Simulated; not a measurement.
# Cu: a response run at many settings, part 2 of 4

The task, for Cu: find the equilibrium cell, tighten the relaxation for response calculations and vary one setting at a time.

DFT LDA, scalar-relativistic, plane waves, PAW. The steps go on from the part before.

## Step 3: The relaxation

The input, input.yaml:

```yaml
crystal:
  lattice:
    - [-1.44279332, 1.44279332, 1.37608145]
    - [1.44279332, -1.44279332, 1.37608145]
    - [1.44279332, 1.44279332, -1.37608145]
  atoms:
    - { symbol: Cu, position: [0.0, 0.0, 0.0] }
basis:
  ecutwfc: 420
kpoints:
  mp_grid: { grid: [20, 20, 20] }
hamiltonian:
  xc: lda
scf:
  occupations: { method: gaussian, width: 0.1 }
output:
  forces: true
  stress: true
  eigenvalues: true
  write_density: true
  write_potential: true
  elf: true
  volumetric_format: npy
relax:
  adjacent_minimum: "off"
  f_tol: 0.005
  max_steps: 80
  cell: { stress_tol: 0.05 }
```

Run with:

```console
> dft run input.yaml --threads 1 --pin off --max-ram 3072MiB --backend cpu --events-out ev --progress --plain --runs-dir out
```

The log of the run:

```text
Warning: RAYON_NUM_THREADS=1 ignored (pool sized by the plan → 1); use --threads N
Engine: dft, x86_64-unknown-linux-gnu
Pseudopotentials: kind: paw
Pseudopotential: Cu, paw, valence charge 19, recommended cutoff 420 eV (normal), Cu.paw
Functional definition: SPW92
  exchange = slater_x
  correlation = pw_c
Crystal: 1 atoms, lattice volume = 11.458 Å³
Basis set: ecut = 420 eV, 225 PW (Γ)
Bands: 14, of which v1, the nominal top of the filled ones, is band 10 counted from 1 (9 counted from 0)
Symmetry: 16 space group operations
Space group: I4/mmm (ITA 139), of the structure as read, at distance tolerance 2.3e-5 Å
k-points: 641 of 8000
Non-local potential: Cu, projectors of the file, l = 0: 3, l = 1: 2, l = 2: 3, l = 3: 1
PAW form: soft (Blöchl's): semilocal exchange-correlation on the pseudo side does not see the compensation charge
PAW frozen core: Cu, regenerated for the run's functional, and the local potential with it (the file was generated under x = pbe(κ = 0.804, μ = 0.2195149727645171), c = pbe(β = 0.06672455060314922))
PAW one-centre angular grid: Cu, 590 points (default); XC on 64 Gauss nodes
Initial density: superposition of atomic densities (neutral atoms: chi_scale 0, normalization atom), corrected by the library's trained network
Initial wavefunctions: pseudopotential atomic-orbital guess
Functional: x = slater, c = lda
SCF iter   1: F=—  HF=-6555.674416 eV  |F-HF|=—  |Δ(HF+E_count)|=         —  Δρ=2.45e-2  dr2=3.09e-2  ethr=1.77e-3  ⟨swp⟩=5.4  Hψ=45057  notcnv=0
preconditioner: auto → none  [metal: Δε(μ)=0.029 eV  Ē_g=17.491 eV  σ=0.100 eV  W_gap=0.16  n_scr=0 (ndim 8)  ℏωp=36.4 eV  f_vac=0.000  D(μ)=0.42/eV (n_scr^D=0)]
SCF iter   2: F=—  HF=-6555.666619 eV  |F-HF|=—  |Δ(HF+E_count)|=   7.80e-3  Δρ=1.87e-3  dr2=3.11e-4  ethr=1.63e-4  ⟨swp⟩=2.7  Hψ=19625  notcnv=0  defer=258
SCF iter   3: F=—  HF=-6555.666576 eV  |F-HF|=—  |Δ(HF+E_count)|=   4.22e-5  Δρ=1.51e-3  dr2=6.96e-5  ethr=1.64e-6  ⟨swp⟩=2.3  Hψ=13387  notcnv=0  defer=258
SCF iter   4: F=—  HF=-6555.666623 eV  |F-HF|=—  |Δ(HF+E_count)|=   4.63e-5  Δρ=3.40e-5  dr2=8.87e-8  ethr=3.66e-7  ⟨swp⟩=1.0  Hψ=8729  notcnv=0  defer=258
iter 5 did not close the SCF: its close was put off for the readings that it lacked (scf_convergence_deferred on its scf_iter line)
SCF iter   5: F=-6555.666623 eV  HF=-6555.666623 eV  |F-HF|=7.09e-11  |Δ(HF+E_count)|=   6.84e-8  Δρ=3.47e-6  dr2=2.87e-10  ethr=4.67e-10  ⟨swp⟩=2.0  Hψ=14814  notcnv=0  defer=258
SCF iter   6: F=-6555.666623 eV  HF=-6555.666623 eV  |F-HF|=5.46e-12  |Δ(HF+E_count)|=  2.09e-11  Δρ=1.52e-7  dr2=8.55e-13  ethr=1.51e-12  ⟨swp⟩=5.4  Hψ=45601  notcnv=0
SCF 1 converged in 6 iterations: F = -6555.666623 eV  dr2 = 8.55e-13
relax step   1: F+E_penalty+E_count = -6555.66662278 eV  Δ(F+E_penalty+E_count) = +0.000e0 eV  max|allowed force component| = 0.000e0 eV/Å  Δτ_max = 0.0000 Å  P = -7.831 GPa  Ω = 11.458 Å³  (6 SCF iters, dr2 threshold 1.00e-7 eV, accepted)
Crystal: 1 atoms, lattice volume = 11.187 Å³
Basis set: ecut = 420 eV, 209 PW (Γ)
Initial density: handed on by an earlier stage of this run
Initial wavefunctions: those handed on with the density
iter 1 solved again at ethr=3.52e-5 eV; its pass at ethr=3.10e-3 eV (dr2=6.68e-3 eV) is discarded
SCF iter   1: F=—  HF=-6555.678564 eV  |F-HF|=—  |Δ(HF+E_count)|=         —  Δρ=9.66e-3  dr2=6.61e-3  ethr=3.52e-5  ⟨swp⟩=1.0  Hψ=57729  notcnv=0
preconditioner: auto → none  [metal: Δε(μ)=0.029 eV  Ē_g=17.831 eV  σ=0.100 eV  W_gap=0.16  n_scr=0 (ndim 8)  ℏωp=36.8 eV  f_vac=0.000  D(μ)=0.41/eV (n_scr^D=0)]
SCF iter   2: F=—  HF=-6555.677138 eV  |F-HF|=—  |Δ(HF+E_count)|=   1.43e-3  Δρ=7.56e-4  dr2=2.90e-5  ethr=3.48e-5  ⟨swp⟩=2.2  Hψ=12439  notcnv=0
SCF iter   3: F=—  HF=-6555.677072 eV  |F-HF|=—  |Δ(HF+E_count)|=   6.55e-5  Δρ=4.89e-4  dr2=2.18e-5  ethr=1.53e-7  ⟨swp⟩=2.0  Hψ=15068  notcnv=0
SCF iter   4: F=—  HF=-6555.677066 eV  |F-HF|=—  |Δ(HF+E_count)|=   6.47e-6  Δρ=7.37e-5  dr2=1.20e-7  ethr=1.15e-7  ⟨swp⟩=2.0  Hψ=11960  notcnv=0
iter 5 did not close the SCF: its close was put off for the readings that it lacked (scf_convergence_deferred on its scf_iter line)
SCF iter   5: F=-6555.677067 eV  HF=-6555.677067 eV  |F-HF|=2.82e-10  |Δ(HF+E_count)|=   5.59e-7  Δρ=2.69e-6  dr2=2.19e-10  ethr=6.31e-10  ⟨swp⟩=2.0  Hψ=15080  notcnv=0
SCF iter   6: F=-6555.677067 eV  HF=-6555.677067 eV  |F-HF|=9.09e-13  |Δ(HF+E_count)|=  4.31e-10  Δρ=2.19e-7  dr2=3.23e-12  ethr=1.15e-12  ⟨swp⟩=4.0  Hψ=42242  notcnv=0
SCF 2 converged in 6 iterations: F = -6555.677067 eV  dr2 = 3.23e-12
relax step   2: F+E_penalty+E_count = -6555.67706650 eV  Δ(F+E_penalty+E_count) = -1.044e-2 eV  max|allowed force component| = 0.000e0 eV/Å  Δτ_max = 0.0000 Å  P = -4.089 GPa  Ω = 11.187 Å³  energy of the carried Pulay correction = +1.861e-4 eV  (6 SCF iters, accepted)
Crystal: 1 atoms, lattice volume = 10.903 Å³
iter 1 solved again at ethr=3.88e-5 eV; its pass at ethr=3.10e-3 eV (dr2=7.37e-3 eV) is discarded
SCF iter   1: F=—  HF=-6555.682342 eV  |F-HF|=—  |Δ(HF+E_count)|=         —  Δρ=1.03e-2  dr2=7.28e-3  ethr=3.88e-5  ⟨swp⟩=1.0  Hψ=58117  notcnv=0
preconditioner: auto → none  [metal: Δε(μ)=0.045 eV  Ē_g=18.145 eV  σ=0.100 eV  W_gap=0.25  n_scr=0 (ndim 8)  ℏωp=37.3 eV  f_vac=0.000  D(μ)=0.39/eV (n_scr^D=0)]
SCF iter   2: F=—  HF=-6555.680750 eV  |F-HF|=—  |Δ(HF+E_count)|=   1.59e-3  Δρ=8.33e-4  dr2=3.09e-5  ethr=3.83e-5  ⟨swp⟩=2.2  Hψ=12355  notcnv=0
SCF iter   3: F=—  HF=-6555.680674 eV  |F-HF|=—  |Δ(HF+E_count)|=   7.60e-5  Δρ=5.20e-4  dr2=2.38e-5  ethr=1.62e-7  ⟨swp⟩=2.0  Hψ=15080  notcnv=0
SCF iter   4: F=—  HF=-6555.680667 eV  |F-HF|=—  |Δ(HF+E_count)|=   6.77e-6  Δρ=8.51e-5  dr2=1.58e-7  ethr=1.25e-7  ⟨swp⟩=2.0  Hψ=12178  notcnv=0
iter 5 did not close the SCF: its close was put off for the readings that it lacked (scf_convergence_deferred on its scf_iter line)
SCF iter   5: F=-6555.680668 eV  HF=-6555.680668 eV  |F-HF|=5.69e-10  |Δ(HF+E_count)|=   7.72e-7  Δρ=4.48e-6  dr2=5.74e-10  ethr=8.33e-10  ⟨swp⟩=2.0  Hψ=15081  notcnv=0
SCF iter   6: F=-6555.680668 eV  HF=-6555.680668 eV  |F-HF|=9.09e-13  |Δ(HF+E_count)|=  6.68e-10  Δρ=2.18e-7  dr2=3.30e-12  ethr=3.02e-12  ⟨swp⟩=4.0  Hψ=43010  notcnv=0
SCF 3 converged in 6 iterations: F = -6555.680668 eV  dr2 = 3.30e-12
relax step   3: F+E_penalty+E_count = -6555.68066759 eV  Δ(F+E_penalty+E_count) = -3.601e-3 eV  max|allowed force component| = 0.000e0 eV/Å  Δτ_max = 0.0000 Å  P = +0.472 GPa  Ω = 10.903 Å³  energy of the carried Pulay correction = +3.853e-4 eV  (6 SCF iters, accepted)
Crystal: 1 atoms, lattice volume = 10.930 Å³
iter 1 solved again at ethr=3.66e-7 eV; its pass at ethr=3.10e-3 eV (dr2=6.96e-5 eV) is discarded
SCF iter   1: F=—  HF=-6555.680718 eV  |F-HF|=—  |Δ(HF+E_count)|=         —  Δρ=9.98e-4  dr2=6.91e-5  ethr=3.66e-7  ⟨swp⟩=2.4  Hψ=56431  notcnv=0
preconditioner: auto → none  [metal: Δε(μ)=0.017 eV  Ē_g=18.179 eV  σ=0.100 eV  W_gap=0.09  n_scr=0 (ndim 8)  ℏωp=37.3 eV  f_vac=0.000  D(μ)=0.41/eV (n_scr^D=0)]
SCF iter   2: F=—  HF=-6555.680703 eV  |F-HF|=—  |Δ(HF+E_count)|=   1.52e-5  Δρ=9.04e-5  dr2=3.18e-7  ethr=3.64e-7  ⟨swp⟩=2.4  Hψ=12534  notcnv=0
SCF iter   3: F=—  HF=-6555.680702 eV  |F-HF|=—  |Δ(HF+E_count)|=   7.30e-7  Δρ=5.30e-5  dr2=2.44e-7  ethr=1.67e-9  ⟨swp⟩=2.0  Hψ=15079  notcnv=0
iter 4 did not close the SCF: its close was put off for the readings that it lacked (scf_convergence_deferred on its scf_iter line)
SCF iter   4: F=-6555.680702 eV  HF=-6555.680702 eV  |F-HF|=6.01e-9  |Δ(HF+E_count)|=   6.46e-8  Δρ=9.32e-6  dr2=2.03e-9  ethr=1.28e-9  ⟨swp⟩=2.0  Hψ=12156  notcnv=0
iter 5 did not close the SCF: its close was put off for the readings that it lacked (scf_convergence_deferred on its scf_iter line)
SCF iter   5: F=-6555.680702 eV  HF=-6555.680702 eV  |F-HF|=9.09e-13  |Δ(HF+E_count)|=   8.33e-9  Δρ=3.04e-7  dr2=6.24e-12  ethr=1.07e-11  ⟨swp⟩=2.0  Hψ=15079  notcnv=0
SCF iter   6: F=-6555.680702 eV  HF=-6555.680702 eV  |F-HF|=1.82e-12  |Δ(HF+E_count)|=  7.28e-12  Δρ=2.78e-8  dr2=5.58e-14  ethr=1.00e-12  ⟨swp⟩=4.0  Hψ=36864  notcnv=0
SCF 4 converged in 6 iterations: F = -6555.680702 eV  dr2 = 5.58e-14
relax step   4: F+E_penalty+E_count = -6555.68070198 eV  Δ(F+E_penalty+E_count) = -3.439e-5 eV  max|allowed force component| = 0.000e0 eV/Å  Δτ_max = 0.0000 Å  P = +0.012 GPa  Ω = 10.930 Å³  energy of the carried Pulay correction = +3.661e-4 eV  (6 SCF iters, accepted)
Crystal: 1 atoms, lattice volume = 10.931 Å³
iter 1 solved again at ethr=9.86e-9 eV; its pass at ethr=3.10e-3 eV (dr2=1.87e-6 eV) is discarded
SCF iter   1: F=—  HF=-6555.680725 eV  |F-HF|=—  |Δ(HF+E_count)|=         —  Δρ=1.51e-4  dr2=8.22e-7  ethr=9.86e-9  ⟨swp⟩=3.3  Hψ=62585  notcnv=0
preconditioner: auto → none  [metal: Δε(μ)=0.011 eV  Ē_g=18.172 eV  σ=0.100 eV  W_gap=0.06  n_scr=0 (ndim 8)  ℏωp=37.2 eV  f_vac=0.000  D(μ)=0.40/eV (n_scr^D=0)]
SCF iter   2: F=—  HF=-6555.680725 eV  |F-HF|=—  |Δ(HF+E_count)|=   2.27e-7  Δρ=6.34e-5  dr2=1.30e-7  ethr=4.32e-9  ⟨swp⟩=1.0  Hψ=8980  notcnv=0
iter 3 did not close the SCF: its close was put off for the readings that it lacked (scf_convergence_deferred on its scf_iter line)
SCF iter   3: F=-6555.680725 eV  HF=-6555.680725 eV  |F-HF|=2.00e-8  |Δ(HF+E_count)|=   2.78e-8  Δρ=1.58e-5  dr2=1.43e-8  ethr=6.86e-10  ⟨swp⟩=2.3  Hψ=12843  notcnv=0
iter 4 did not close the SCF: its close was put off for the readings that it lacked (scf_convergence_deferred on its scf_iter line)
SCF iter   4: F=-6555.680725 eV  HF=-6555.680725 eV  |F-HF|=7.09e-11  |Δ(HF+E_count)|=   3.53e-9  Δρ=2.12e-6  dr2=1.88e-10  ethr=7.52e-11  ⟨swp⟩=2.1  Hψ=12414  notcnv=0
iter 5 did not close the SCF: its close was put off for the readings that it lacked (scf_convergence_deferred on its scf_iter line)
SCF iter   5: F=-6555.680725 eV  HF=-6555.680725 eV  |F-HF|=0.00e0  |Δ(HF+E_count)|=  1.06e-10  Δρ=1.10e-7  dr2=3.21e-13  ethr=1.00e-12  ⟨swp⟩=2.3  Hψ=12120  notcnv=0
SCF iter   6: F=-6555.680725 eV  HF=-6555.680725 eV  |F-HF|=1.82e-12  |Δ(HF+E_count)|=  1.82e-12  Δρ=1.31e-8  dr2=3.09e-15  ethr=1.00e-12  ⟨swp⟩=3.4  Hψ=33344  notcnv=0
SCF 5 converged in 6 iterations: F = -6555.680725 eV  dr2 = 3.09e-15
relax step   5: F+E_penalty+E_count = -6555.68072492 eV  Δ(F+E_penalty+E_count) = -2.294e-5 eV  max|allowed force component| = 0.000e0 eV/Å  Δτ_max = 0.0000 Å  P = -0.000 GPa  Ω = 10.931 Å³  energy of the carried Pulay correction = +3.651e-4 eV  (6 SCF iters, accepted)
Crystal: 1 atoms, lattice volume = 10.932 Å³
iter 1 solved again at ethr=4.45e-8 eV; its pass at ethr=3.10e-3 eV (dr2=8.45e-6 eV) is discarded
SCF iter   1: F=—  HF=-6555.680751 eV  |F-HF|=—  |Δ(HF+E_count)|=         —  Δρ=3.26e-4  dr2=3.40e-6  ethr=4.45e-8  ⟨swp⟩=3.3  Hψ=63175  notcnv=0
preconditioner: auto → none  [metal: Δε(μ)=0.012 eV  Ē_g=18.164 eV  σ=0.100 eV  W_gap=0.07  n_scr=0 (ndim 8)  ℏωp=37.2 eV  f_vac=0.000  D(μ)=0.41/eV (n_scr^D=0)]
SCF iter   2: F=—  HF=-6555.680749 eV  |F-HF|=—  |Δ(HF+E_count)|=   1.06e-6  Δρ=1.43e-4  dr2=6.50e-7  ethr=1.79e-8  ⟨swp⟩=1.0  Hψ=8974  notcnv=0
iter 3 did not close the SCF: its close was put off for the readings that it lacked (scf_convergence_deferred on its scf_iter line)
SCF iter   3: F=-6555.680749 eV  HF=-6555.680749 eV  |F-HF|=3.16e-8  |Δ(HF+E_count)|=   1.65e-7  Δρ=2.00e-5  dr2=2.26e-8  ethr=3.42e-9  ⟨swp⟩=2.5  Hψ=13162  notcnv=0
iter 4 did not close the SCF: its close was put off for the readings that it lacked (scf_convergence_deferred on its scf_iter line)
SCF iter   4: F=-6555.680749 eV  HF=-6555.680749 eV  |F-HF|=1.16e-10  |Δ(HF+E_count)|=   5.29e-9  Δρ=4.42e-6  dr2=8.37e-10  ethr=1.19e-10  ⟨swp⟩=2.1  Hψ=12523  notcnv=0
iter 5 did not close the SCF: its close was put off for the readings that it lacked (scf_convergence_deferred on its scf_iter line)
SCF iter   5: F=-6555.680749 eV  HF=-6555.680749 eV  |F-HF|=7.28e-12  |Δ(HF+E_count)|=  2.55e-10  Δρ=3.77e-7  dr2=3.69e-12  ethr=4.41e-12  ⟨swp⟩=2.3  Hψ=12594  notcnv=0
SCF iter   6: F=-6555.680749 eV  HF=-6555.680749 eV  |F-HF|=9.09e-13  |Δ(HF+E_count)|=  8.19e-12  Δρ=3.85e-8  dr2=3.55e-14  ethr=1.00e-12  ⟨swp⟩=3.9  Hψ=36684  notcnv=0
SCF 6 converged in 6 iterations: F = -6555.680749 eV  dr2 = 3.55e-14
relax step   6: F+E_penalty+E_count = -6555.68074930 eV  Δ(F+E_penalty+E_count) = -2.438e-5 eV  max|allowed force component| = 0.000e0 eV/Å  Δτ_max = 0.0000 Å  P = +0.000 GPa  Ω = 10.932 Å³  energy of the carried Pulay correction = +3.643e-4 eV  (6 SCF iters, accepted)
Initial wavefunctions: pseudopotential atomic-orbital guess (no wavefunctions were taken with the density)
iter 1 solved again at ethr=1.80e-9 eV; its pass at ethr=3.10e-3 eV (dr2=3.43e-7 eV) is discarded
SCF iter   1: F=—  HF=-6555.680389 eV  |F-HF|=—  |Δ(HF+E_count)|=         —  Δρ=1.29e-4  dr2=2.17e-7  ethr=1.80e-9  ⟨swp⟩=3.4  Hψ=74596  notcnv=0
preconditioner: auto → none  [metal: Δε(μ)=0.014 eV  Ē_g=18.164 eV  σ=0.100 eV  W_gap=0.08  n_scr=0 (ndim 8)  ℏωp=37.2 eV  f_vac=0.000  D(μ)=0.41/eV (n_scr^D=0)]
SCF iter   2: F=—  HF=-6555.680389 eV  |F-HF|=—  |Δ(HF+E_count)|=   5.05e-8  Δρ=5.71e-5  dr2=4.77e-8  ethr=1.14e-9  ⟨swp⟩=2.0  Hψ=12020  notcnv=0
SCF iter   3: F=—  HF=-6555.680389 eV  |F-HF|=—  |Δ(HF+E_count)|=   3.71e-9  Δρ=1.78e-5  dr2=6.15e-9  ethr=2.51e-10  ⟨swp⟩=1.0  Hψ=9028  notcnv=0
iter 4 did not close the SCF: its close was put off for the readings that it lacked (scf_convergence_deferred on its scf_iter line)
SCF iter   4: F=-6555.680389 eV  HF=-6555.680389 eV  |F-HF|=1.82e-12  |Δ(HF+E_count)|=  8.75e-10  Δρ=3.88e-7  dr2=4.96e-12  ethr=3.24e-11  ⟨swp⟩=2.7  Hψ=14195  notcnv=0
iter 5 did not close the SCF: its close was put off for the readings that it lacked (scf_convergence_deferred on its scf_iter line)
SCF iter   5: F=-6555.680389 eV  HF=-6555.680389 eV  |F-HF|=9.09e-13  |Δ(HF+E_count)|=  2.73e-12  Δρ=5.69e-8  dr2=1.04e-13  ethr=1.00e-12  ⟨swp⟩=1.0  Hψ=8975  notcnv=0
iter 6 did not close the SCF: its close was put off for the readings that it lacked (scf_convergence_deferred on its scf_iter line)
SCF iter   6: F=-6555.680389 eV  HF=-6555.680389 eV  |F-HF|=0.00e0  |Δ(HF+E_count)|=  9.09e-13  Δρ=1.36e-9  dr2=1.42e-16  ethr=1.00e-12  ⟨swp⟩=1.0  Hψ=8974  notcnv=0
iter 7 did not close the SCF: its close was put off for the readings that it lacked (scf_convergence_deferred on its scf_iter line)
SCF iter   7: F=-6555.680389 eV  HF=-6555.680389 eV  |F-HF|=9.09e-13  |Δ(HF+E_count)|=  9.09e-13  Δρ=1.94e-10  dr2=1.14e-18  ethr=1.00e-12  ⟨swp⟩=1.0  Hψ=8974  notcnv=0
SCF iter   8: F=-6555.680389 eV  HF=-6555.680389 eV  |F-HF|=9.09e-13  |Δ(HF+E_count)|=  1.82e-12  Δρ=2.56e-11  dr2=1.07e-20  ethr=1.00e-12  ⟨swp⟩=2.1  Hψ=23544  notcnv=0
SCF 7 converged in 8 iterations: F = -6555.680389 eV  dr2 = 1.07e-20
relax step   7: F+E_penalty+E_count = -6555.68038886 eV  Δ(F+E_penalty+E_count) = +3.604e-4 eV  max|allowed force component| = 0.000e0 eV/Å  Δτ_max = 0.0000 Å  P = +0.003 GPa  Ω = 10.932 Å³  stress off target by 2.78e-2 GPa  SCF on the basis re-selected at this cell (its energy is not comparable with the rows above)  (8 SCF iters)
basis re-selected at this cell: Δ(F+E_penalty+E_count) = +3.604e-4 eV, ΔP = +0.003 GPa vs the last step (what re-selecting the basis moved, of the pressure what is left beyond the Pulay correction that the steps carried, after the strain that the cell walked since its last selection, with what the two solves' SCF thresholds leave and, on support functions, any second-order correction that the steps lacked; it is no measure of the basis error at this ecutwfc). This SCF's stress stands 2.78e-2 GPa from its target on what of the cell is left free (relax.cell.stress_tol is 5.00e-2 GPa) and its largest allowed force component is 0.00e0 eV/Å (relax.f_tol is 5.00e-3 eV/Å): within both
SCF converged after 8 iterations
Free energy (F): -6555.680389 eV
Harris-Foulkes:  -6555.680389 eV  (|F-HF|=9.09e-13)
Internal energy: -6555.678347 eV  (E = F + TS)
E sigma→0 (E₀):  -6555.679368 eV
Entropy (-TS):   -0.002042 eV (-2.042 meV/atom)
Fermi energy:    18.077721 eV
--- Per-component energies (eV) ---
  E_band       = -335.437203
  E_kinetic    = 301.536574
  E_local      = -3909.629776  (includes V_loc(G=0)·N_el)
  E_nonlocal   = 393.533588
  E_hartree    = 1723.103542
  E_xc         = -89.862881
  E_vxc        = -116.558403  (∫ρ·V_xc dr)
  E_paw        = -1592.450625  (= ΣΔE_a)
  E_vpaw       = -450.526509  (= ΣTr[D̂ρ^β])
  E_aug_tail   = 0.000239  (compensation charges beyond the density's cutoff)
  E_ewald      = -3382.358668
  E_core_change = 0.449660  (= ΣΔE_core)
  E_smearing   = -0.002042  (= −TS)
  E_closure    = -0.000000  (closes the sum)
  Σ components = -6555.680389   (vs F -6555.680389, Δ=0.00e0)
--- Forces (eV/Å), atoms counted from 1 ---
  atom   1  Cu     0.00000000    -0.00000000    -0.00000000
  max |Σ_I F_I| component: 6.90e-31 eV/Å
--- Stress (GPa, compression-positive) ---
        0.018983       0.000000      -0.000000
        0.000000       0.018983       0.000000
       -0.000000       0.000000      -0.027808
  P = ⅓ Tr σ = 0.0034 GPa (0.034 kbar)
--- Band table (eV; the first three rows and the last of 641) ---
  k-point 0: bands = ["-93.8916", "-51.6244", "-51.6188", "-51.6188", "8.0348", "14.4951", "14.7820", "14.7820", "15.6702", "15.9771", "43.2660", "43.2660", "45.0385", "47.4942"]
  k-point 1: bands = ["-93.8911", "-51.6256", "-51.6226", "-51.6187", "8.1329", "14.4979", "14.7648", "14.8220", "15.6493", "15.9739", "41.9196", "43.2682", "44.7984", "46.4287"]
  k-point 2: bands = ["-93.8895", "-51.6336", "-51.6290", "-51.6183", "8.4242", "14.5029", "14.7149", "14.9394", "15.5946", "15.9651", "39.4026", "43.0507", "44.2512", "45.4308"]
  k-point 640: bands = ["-93.8515", "-51.7398", "-51.7398", "-51.7265", "12.9111", "12.9736", "16.4579", "16.4579", "16.5281", "25.6874", "25.6874", "28.1975", "31.7489", "32.4912"]
--- Relaxed structure (6 steps of the walk, 6 accepted, 1 SCFs on fresh bases) ---
  F+E_penalty+E_count = -6555.68038886 eV   max|allowed force component| = 0.000e0 eV/Å   (the final SCF, on the basis selected at the relaxed cell)
  cell:  # Å, volume = 10.9321 Å³
    - [-1.4275229678388823, 1.4275229678388823, 1.341146982492867]
    - [1.4275229678388823, -1.4275229678388823, 1.341146982492867]
    - [1.4275229678388823, 1.4275229678388823, -1.341146982492867]
  atoms:
    - { symbol: Cu, position: [0.0, 0.0, 0.0] }
```

It took 43 s on 1 thread of Intel Xeon at 2.70GHz, shared host; peak memory 0.43 GiB.

The steps of the relaxation:

| step | E - E(step 1) (eV/cell) | largest force component (eV/Å) | pressure (GPa) | volume (Å³) |
| --- | --- | --- | --- | --- |
| 1 | 0.0000 | 0.0000 | -7.83 | 11.46 |
| 2 | -0.0104 | 0.0000 | -4.09 | 11.19 |
| 3 | -0.0140 | 0.0000 | 0.47 | 10.90 |
| 4 | -0.0141 | 0.0000 | 0.01 | 10.93 |
| 5 | -0.0141 | 0.0000 | 0.00 | 10.93 |
| 6 | -0.0141 | 0.0000 | 0.00 | 10.93 |
| 7 | -0.0138 | 0.0000 | 0.00 | 10.93 |

Step 1 is the start. Step 7 repeats the geometry before it on a plane-wave basis chosen anew for that cell, so its energy need not be comparable with the rows above.

Lengths and angles in the start's conventional setting:

|  | before | after | change |
| --- | --- | --- | --- |
| a (Å) | 2.886 | 2.855 | -1.1 % |
| b (Å) | 2.886 | 2.855 | -1.1 % |
| c (Å) | 2.752 | 2.682 | -2.5 % |
| volume (Å³/atom) | 11.46 | 10.93 | -4.6 % |
| shortest distance (Å) | 2.461 | 2.424 | -1.5 % |
| space group (0.01 Å) | I4/mmm | I4/mmm | same |

Forces and stress were held to the start's 16 operations: a distortion of lower symmetry was not tested.

The maps below are laid out on this run's own conventional cell (a, b, c = 2.855, 2.855, 2.682 Å).

Density in a lattice plane of the grid's cell (edges 2.86 and 2.68 Å, at 0.000 of the third edge), which holds Cu.

Ten even steps from '0' (0.21 e/Å³) to '9' (70.00 e/Å³):
```
764210000000000000001246
432100000000000000000123
111000000000000000000011
000000000000000000000000
000000000000000000000000
000000000000000000000000
000000000000000000000000
000000000000000000000000
000000000000000000000000
000000000000000000000000
000000000000000000000000
000000000000000000000000
000000000000000000000000
000000000000000000000000
111000000000000000000011
432100000000000000000123
764210000000000000001246
985310000000000000001358
```
Columns run along the first of these edges and rows up along the second, over one cell in 24 and 18 even steps from the bottom left corner. Atoms in the plane (fractional): Cu at (0.00, 0.00).

ELF in the same plane.

Ten even steps from '0' (0.17) to '9' (0.93):
```
987421000000000000012478
664310000000100000001346
332100000001110000000123
110000000001110000000001
000000000111111100000000
000000000111111100000000
000000011111111111000000
000001111111011111110000
001111111110001111111110
000001111111011111110000
000000011111111111000000
000000000111111100000000
000000000111111100000000
110000000001110000000001
332100000001110000000123
664310000000100000001346
987421000000000000012478
998531000000000000013589
```
Columns run along the first of these edges and rows up along the second, over one cell in 24 and 18 even steps from the bottom left corner. Atoms in the plane (fractional): Cu at (0.00, 0.00).

Both are smooth fields of the valence electrons: close to the nuclei they are not physical.

(Part 2 of 4 ends here.)
